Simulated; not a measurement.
# C₄HF₅: one molecule under many settings

Aim: run C₄HF₅ under a spread of inputs, and see what each costs and gives.

Program: an electronic-structure code, Gaussian basis. Level of theory: the settings change from run to run. These are calculated values, not measurements.

**1. The geometry**

An earlier PBE0-D4 in a triple-zeta def2 set relaxation fixed the geometry.

10 atoms, charge 0, spin multiplicity 1.

Atoms are counted from 1 here; the program's logs count them from 0.

Bond lengths: F1–C2 1.304 Å, C2–C3 1.333 Å, C2–C8 1.494 Å, C3–F4 1.305 Å, C3–C5 1.493 Å, C5–F6 1.340 Å, C5–F7 1.349 Å, C5–C8 1.560 Å, C8–F9 1.363 Å, C8–H10 1.093 Å. Angles: F1–C2–C3 134.6°, F1–C2–C8 129.9°, C3–C2–C8 95.4°, C2–C3–F4 135.4°, C2–C3–C5 93.3°, F4–C3–C5 131.2°, C3–C5–F6 117.2°, C3–C5–F7 115.8°, C3–C5–C8 86.6°, F6–C5–F7 107.2°, F6–C5–C8 114.3°, F7–C5–C8 115.0°, C2–C8–C5 84.7°, C2–C8–F9 115.7°, C2–C8–H10 117.3°, C5–C8–F9 114.5°, C5–C8–H10 114.2°, F9–C8–H10 109.0°.

As a file:

```
F    -1.4188   -1.8878    0.5801
C    -0.7072   -0.8242    0.3273
C    -0.6856    0.4222    0.7997
F    -1.3284    1.0750    1.7290
C     0.4577    0.8249   -0.0721
F     0.2182    1.7538   -1.0079
F     1.5860    1.1890    0.5714
C     0.4459   -0.6418   -0.6044
F     0.1575   -0.7585   -1.9316
H     1.3578   -1.2038   -0.3885
```

**2. BHLYP/aug-cc-pVDZ**

This run has multiplicity 3, D4 dispersion.

File in.yaml:

```yaml
crystal:
  periodic: [false, false, false]
  atoms:
    - {symbol: F, position_ang: [-1.418847, -1.887771, 0.580140]}
    - {symbol: C, position_ang: [-0.707166, -0.824179, 0.327320]}
    - {symbol: C, position_ang: [-0.685600, 0.422217, 0.799680]}
    - {symbol: F, position_ang: [-1.328431, 1.074972, 1.728971]}
    - {symbol: C, position_ang: [0.457729, 0.824927, -0.072137]}
    - {symbol: F, position_ang: [0.218165, 1.753842, -1.007933]}
    - {symbol: F, position_ang: [1.586019, 1.188960, 0.571363]}
    - {symbol: C, position_ang: [0.445907, -0.641781, -0.604397]}
    - {symbol: F, position_ang: [0.157498, -0.758507, -1.931565]}
    - {symbol: H, position_ang: [1.357826, -1.203781, -0.388542]}
basis:
  gaussian: {orbitals: aug-cc-pVDZ}
magnetization: {spin_polarized: true, initial_magnetization: 2}
hamiltonian: {xc: {name: BHLYP}, dispersion: d4}
```

Run with:

```console
$ dft run in.yaml --threads 4 --pin off --events-out ev --progress --plain --max-ram 11315MiB
```

What it wrote:

```text
Functional definition: BHLYP
  name "BHLYP"
  cite "Becke, J. Chem. Phys. 98, 1372 (1993) doi:10.1063/1.464304"
  cite "Becke, Phys. Rev. A 38, 3098 (1988) doi:10.1103/PhysRevA.38.3098"
  cite "Lee, Yang & Parr, Phys. Rev. B 37, 785 (1988) doi:10.1103/PhysRevB.37.785"
  parameter a = 0.5
  exchange = (1 - a)*b88_x + a*exact_x
  correlation = lyp_c
2041 factors; their error is unknown
mean field evaluation 1: about -17732.8039 eV, gradient 2.8e1 eV
mean field evaluation 2: about -17734.7864 eV, gradient 2.0e1 eV
mean field evaluation 4: about -17736.1012 eV, gradient 1.7e0 eV
mean field evaluation 8: about -17736.1231 eV, gradient 1.4e-1 eV
mean field evaluation 16: about -17736.3413 eV, gradient 3.6e-3 eV
mean field -17736.34132717 eV, -651.7985216496 hartree, gradient 4.1e-5 eV, S^2 2.010963; 0 other end points of the search recorded, 0 dependent functions left out
reference -17736.34156048 eV, -651.7985302234 hartree; 36, 34 occupied and 180, 182 virtual orbitals, 2041 factors
Total energy: -17736.59367840 eV, -651.8077953862 hartree
```

Wall time 5.5 s (4 threads of Intel Xeon 6975P-C, shared host); peak memory 1.1 GiB.

⟨S²⟩ 2.011.

**3. PBE/x2c-TZVPPall**

This run has unrestricted orbitals, coordinates scaled by 0.96, D4 dispersion.

File in.yaml:

```yaml
crystal:
  periodic: [false, false, false]
  atoms:
    - {symbol: F, position_ang: [-1.362093, -1.812260, 0.556934]}
    - {symbol: C, position_ang: [-0.678880, -0.791212, 0.314227]}
    - {symbol: C, position_ang: [-0.658176, 0.405329, 0.767693]}
    - {symbol: F, position_ang: [-1.275293, 1.031973, 1.659812]}
    - {symbol: C, position_ang: [0.439420, 0.791930, -0.069251]}
    - {symbol: F, position_ang: [0.209439, 1.683689, -0.967615]}
    - {symbol: F, position_ang: [1.522578, 1.141401, 0.548509]}
    - {symbol: C, position_ang: [0.428071, -0.616110, -0.580221]}
    - {symbol: F, position_ang: [0.151198, -0.728166, -1.854303]}
    - {symbol: H, position_ang: [1.303513, -1.155630, -0.373001]}
basis:
  gaussian: {orbitals: x2c-TZVPPall}
magnetization: {spin_polarized: true, initial_magnetization: 0}
hamiltonian: {xc: {name: PBE}, dispersion: d4}
```

Same command.

What it wrote:

```text
Functional definition: PBE
  name "PBE"
  cite "Perdew, Burke & Ernzerhof, Phys. Rev. Lett. 77, 3865 (1996) doi:10.1103/PhysRevLett.77.3865"
  parent pbe
  parameter kappa = 0.804
  parameter beta = 0.06672455060314922
  exchange = pbe_x(kappa = kappa, mu = beta*pi^2/3)
  correlation = pbe_c(beta = beta)
1559 factors; their error is unknown
mean field evaluation 1: about -17741.0764 eV, gradient 4.6e1 eV
mean field evaluation 2: about -17737.0017 eV, gradient 5.4e1 eV
mean field evaluation 4: about -17748.9915 eV, gradient 3.7e0 eV
mean field evaluation 8: about -17749.0318 eV, gradient 1.5e-1 eV
mean field evaluation 16: about -17748.9909 eV, gradient 8.6e-3 eV
mean field -17748.99089900 eV, -652.2633848403 hartree, gradient 4.3e-5 eV, S^2 0.000000; 0 other end points of the search recorded, 0 dependent functions left out
reference -17748.99092714 eV, -652.2633858744 hartree; 35, 35 occupied and 258, 258 virtual orbitals, 1559 factors
Total energy: -17749.22597156 eV, -652.2720235972 hartree
Relativity: scalar
```

It took 2.9 s on 4 threads of Intel Xeon 6975P-C, shared host.

⟨S²⟩ 0.000.

**4. wB97X-V/def2-SVP**

This run has high accuracy.

File in.yaml:

```yaml
crystal:
  periodic: [false, false, false]
  atoms:
    - {symbol: F, position_ang: [-1.418847, -1.887771, 0.580140]}
    - {symbol: C, position_ang: [-0.707166, -0.824179, 0.327320]}
    - {symbol: C, position_ang: [-0.685600, 0.422217, 0.799680]}
    - {symbol: F, position_ang: [-1.328431, 1.074972, 1.728971]}
    - {symbol: C, position_ang: [0.457729, 0.824927, -0.072137]}
    - {symbol: F, position_ang: [0.218165, 1.753842, -1.007933]}
    - {symbol: F, position_ang: [1.586019, 1.188960, 0.571363]}
    - {symbol: C, position_ang: [0.445907, -0.641781, -0.604397]}
    - {symbol: F, position_ang: [0.157498, -0.758507, -1.931565]}
    - {symbol: H, position_ang: [1.357826, -1.203781, -0.388542]}
basis:
  gaussian: {orbitals: def2-SVP}
hamiltonian: {xc: {name: wB97X-V}}
accuracy: high
output: {forces: true}
```

The command is unchanged.

What it wrote:

```text
Functional definition: wB97X-V
  name "wB97X-V"
  cite "Mardirossian & Head-Gordon, Phys. Chem. Chem. Phys. 16, 9904 (2014) doi:10.1039/C3CP54374A"
  cite "Becke, J. Chem. Phys. 107, 8554 (1997) doi:10.1063/1.475007"
  cite "Vydrov & Van Voorhis, J. Chem. Phys. 133, 244103 (2010) doi:10.1063/1.3521275"
  parameter omega = 0.3/bohr
  parameter cx = 0.167
  parameter cx1 = 0.603
  parameter cx2 = 1.194
  parameter css0 = 0.556
  parameter css1 = -0.257
  parameter cos0 = 1.219
  parameter cos1 = -1.850
  parameter b = 6.0
  parameter c = 0.01
  exchange = spin_sum(e_x_unif_sr(omega)*poly(b97_u_x, 1 - cx, cx1, cx2)) + cx*exact_x_sr(omega) + exact_x_lr(omega)
  correlation = spin_sum(e_c_pw_same_spin*poly(b97_u_same, css0, css1))
      + integral(e_c_pw_opposite_spin*poly(b97_u_opposite, cos0, cos1)) + vv10(b, c)
2966 factors; integrals over basis functions are off by at most 1.3e-8 eV
393 factors; integrals over basis functions are off by at most 1.7e-9 eV
mean field evaluation 1: about -17723.8539 eV, gradient 4.2e1 eV
mean field evaluation 2: about -17724.4840 eV, gradient 4.0e1 eV
mean field evaluation 4: about -17726.7720 eV, gradient 1.3e0 eV
mean field evaluation 8: about -17727.0223 eV, gradient 1.3e-1 eV
mean field evaluation 16: about -17727.0224 eV, gradient 7.9e-5 eV
mean field -17727.02236314 eV, -651.4560560382 hartree, gradient 5.5e-8 eV, S^2 0.000000; 0 other end points of the search recorded, 0 dependent functions left out
the calculation of the forces begins
reference -17727.02236304 eV, -651.4560560345 hartree; 35, 35 occupied and 96, 96 virtual orbitals, 2966 factors
Total energy: -17727.02236304 eV, -651.4560560345 hartree
Atom 0 at    -1.418847    -1.887771     0.580140 Å, force    -0.171266    -0.270116     0.058277 eV/Å
Atom 1 at    -0.707166    -0.824179     0.327320 Å, force    -0.065734    -0.150271    -0.009351 eV/Å
Atom 2 at    -0.685600     0.422217     0.799680 Å, force    -0.027971     0.148365     0.099091 eV/Å
Atom 3 at    -1.328431     1.074972     1.728971 Å, force    -0.175351     0.180399     0.237105 eV/Å
Atom 4 at     0.457729     0.824927    -0.072137 Å, force     0.222194     0.038225    -0.120525 eV/Å
Atom 5 at     0.218165     1.753842    -1.007933 Å, force    -0.088763     0.014749    -0.154132 eV/Å
Atom 6 at     1.586019     1.188960     0.571363 Å, force     0.067918    -0.044062     0.091764 eV/Å
Atom 7 at     0.445907    -0.641781    -0.604397 Å, force    -0.035718     0.170318    -0.309367 eV/Å
Atom 8 at     0.157498    -0.758507    -1.931565 Å, force    -0.038303     0.079334    -0.028746 eV/Å
Atom 9 at     1.357826    -1.203781    -0.388542 Å, force     0.312993    -0.166940     0.135884 eV/Å
Dipole moment:     0.060173    -0.244293     0.202513 e Å
```

It took 16 s on 4 threads of Intel Xeon 6975P-C, shared host; peak memory 0.96 GiB.

Largest force 0.380 eV/Å, dipole 1.55 D.

**5. r2SCAN0/def2-mTZVPP**

This run has density fitting with cc-pVTZ-jkfit, relativity set to scalar.

in.yaml, as its differences from that of step 4:

```diff
@@ -14,5 +14,3 @@
 basis:
-  gaussian: {orbitals: def2-SVP}
-hamiltonian: {xc: {name: wB97X-V}}
-accuracy: high
-output: {forces: true}
+  gaussian: {orbitals: def2-mTZVPP, fitting: {mean_field: cc-pVTZ-jkfit}}
+hamiltonian: {xc: {name: r2SCAN0}, pseudopotentials: {relativity: scalar}}
```

Launched as before.

What it wrote:

```text
Functional definition: r2SCAN0
  name "r2SCAN0"
  cite "Bursch, Neugebauer, Ehlert & Grimme, J. Chem. Phys. 156, 134105 (2022) doi:10.1063/5.0086040"
  cite "Furness, Kaplan, Ning, Perdew & Sun, J. Phys. Chem. Lett. 11, 8208 (2020) doi:10.1021/acs.jpclett.0c02405"
  cite "Furness, Kaplan, Ning, Perdew & Sun, J. Phys. Chem. Lett. 11, 9248 (2020) doi:10.1021/acs.jpclett.0c03077"
  parent r2scan
  parameter a = 0.25
  parameter k0 = 0.174
  parameter k1 = 0.065
  parameter a1 = 4.9479
  exchange = (1 - a)*r2scan_x(k0 = k0, k1 = k1, a1 = a1) + a*exact_x
  correlation = r2scan_c
741 factors; integrals over basis functions are off by at most 2.4e-1 eV
mean field evaluation 1: about -17753.2033 eV, gradient 4.2e1 eV
mean field evaluation 2: about -17754.1445 eV, gradient 3.6e1 eV
mean field evaluation 4: about -17755.8951 eV, gradient 1.7e0 eV
mean field evaluation 8: about -17755.9068 eV, gradient 5.1e-2 eV
mean field evaluation 16: about -17755.9068 eV, gradient 4.6e-5 eV
mean field -17755.90684623 eV, -652.5175412130 hartree, gradient 4.6e-5 eV, S^2 0.000000; 0 other end points of the search recorded, 0 dependent functions left out
reference -17755.90685183 eV, -652.5175414190 hartree; 35, 35 occupied and 166, 166 virtual orbitals, 741 factors
Total energy: -17755.90685183 eV, -652.5175414190 hartree
Relativity: scalar
```

Run time: 2.1 s. Hardware: 4 threads of Intel Xeon 6975P-C, shared host.

**6. rPW86-PBE/cc-pVTZ-DK**

Set apart from the defaults: unrestricted orbitals, density fitting with def2-universal-jkfit, rVV10 dispersion, high accuracy, the search for lower states set to off.

in.yaml, as its differences from that of step 5:

```diff
@@ -14,3 +14,7 @@
 basis:
-  gaussian: {orbitals: def2-mTZVPP, fitting: {mean_field: cc-pVTZ-jkfit}}
-hamiltonian: {xc: {name: r2SCAN0}, pseudopotentials: {relativity: scalar}}
+  gaussian: {orbitals: cc-pVTZ-DK, fitting: {mean_field: def2-universal-jkfit}}
+magnetization: {spin_polarized: true, initial_magnetization: 0}
+hamiltonian: {xc: {name: rPW86-PBE}, dispersion: rvv10}
+accuracy: high
+scf: {lower_state_search: off}
+output: {forces: true}
```

Launched as before.

What it wrote:

```text
Functional definition: rPW86-PBE+rVV10
  name "rPW86-PBE+rVV10"
  cite "Murray, Lee & Langreth, J. Chem. Theory Comput. 5, 2754 (2009) doi:10.1021/ct900365q"
  cite "Perdew, Burke & Ernzerhof, Phys. Rev. Lett. 77, 3865 (1996) doi:10.1103/PhysRevLett.77.3865"
  cite "Vydrov & Van Voorhis, J. Chem. Phys. 133, 244103 (2010) doi:10.1063/1.3521275"
  cite "Sabatini, Gorni & de Gironcoli, Phys. Rev. B 87, 041108(R) (2013) doi:10.1103/PhysRevB.87.041108"
  parent "pbe"
  exchange = rpw86_x
  correlation = pbe_c + rvv10(6.3, 0.0093)
these checks for a lower state are left out or cut short: stability, starts, cluster_reference, orbital_swaps, neighbouring_geometries, increment
703 factors; integrals over basis functions are off by at most 8.9e-1 eV
mean field evaluation 1: about -17784.4080 eV, gradient 4.1e1 eV
mean field evaluation 2: about -17782.3374 eV, gradient 4.6e1 eV
mean field evaluation 4: about -17790.2764 eV, gradient 3.3e0 eV
mean field evaluation 8: about -17790.3129 eV, gradient 2.0e-1 eV
mean field evaluation 16: about -17790.3131 eV, gradient 6.4e-5 eV
mean field -17790.31309544 eV, -653.7819475502 hartree, gradient 8.6e-8 eV, S^2 0.000000; 0 other end points of the search recorded, 0 dependent functions left out
the calculation of the forces begins
reference -17790.31310562 eV, -653.7819479242 hartree; 35, 35 occupied and 249, 249 virtual orbitals, 703 factors
Total energy: -17790.31310562 eV, -653.7819479242 hartree
Relativity: scalar
Atom 0 at    -1.418847    -1.887771     0.580140 Å, force    -0.663936    -1.001373     0.231377 eV/Å
Atom 1 at    -0.707166    -0.824179     0.327320 Å, force     0.361639     0.220487    -0.217652 eV/Å
Atom 2 at    -0.685600     0.422217     0.799680 Å, force     0.293003    -0.027931    -0.393430 eV/Å
Atom 3 at    -1.328431     1.074972     1.728971 Å, force    -0.599806     0.613470     0.874684 eV/Å
Atom 4 at     0.457729     0.824927    -0.072137 Å, force    -0.410992    -0.550197     0.241171 eV/Å
Atom 5 at     0.218165     1.753842    -1.007933 Å, force    -0.245472     0.820329    -0.892300 eV/Å
Atom 6 at     1.586019     1.188960     0.571363 Å, force     1.026886     0.310511     0.611185 eV/Å
Atom 7 at     0.445907    -0.641781    -0.604397 Å, force     0.338444    -0.221310     0.604182 eV/Å
Atom 8 at     0.157498    -0.758507    -1.931565 Å, force    -0.223077    -0.101509    -1.102211 eV/Å
Atom 9 at     1.357826    -1.203781    -0.388542 Å, force     0.123311    -0.062478     0.042994 eV/Å
Dipole moment:     0.027154    -0.231569     0.208618 e Å
Checks for a lower state left out: stability, starts, cluster_reference, orbital_swaps, neighbouring_geometries, increment
```

It took 12 s on 4 threads of Intel Xeon 6975P-C, shared host; peak memory 0.63 GiB.

Largest force 1.237 eV/Å, dipole 1.50 D, ⟨S²⟩ 0.000.

(Continued in part 2 of 2.)
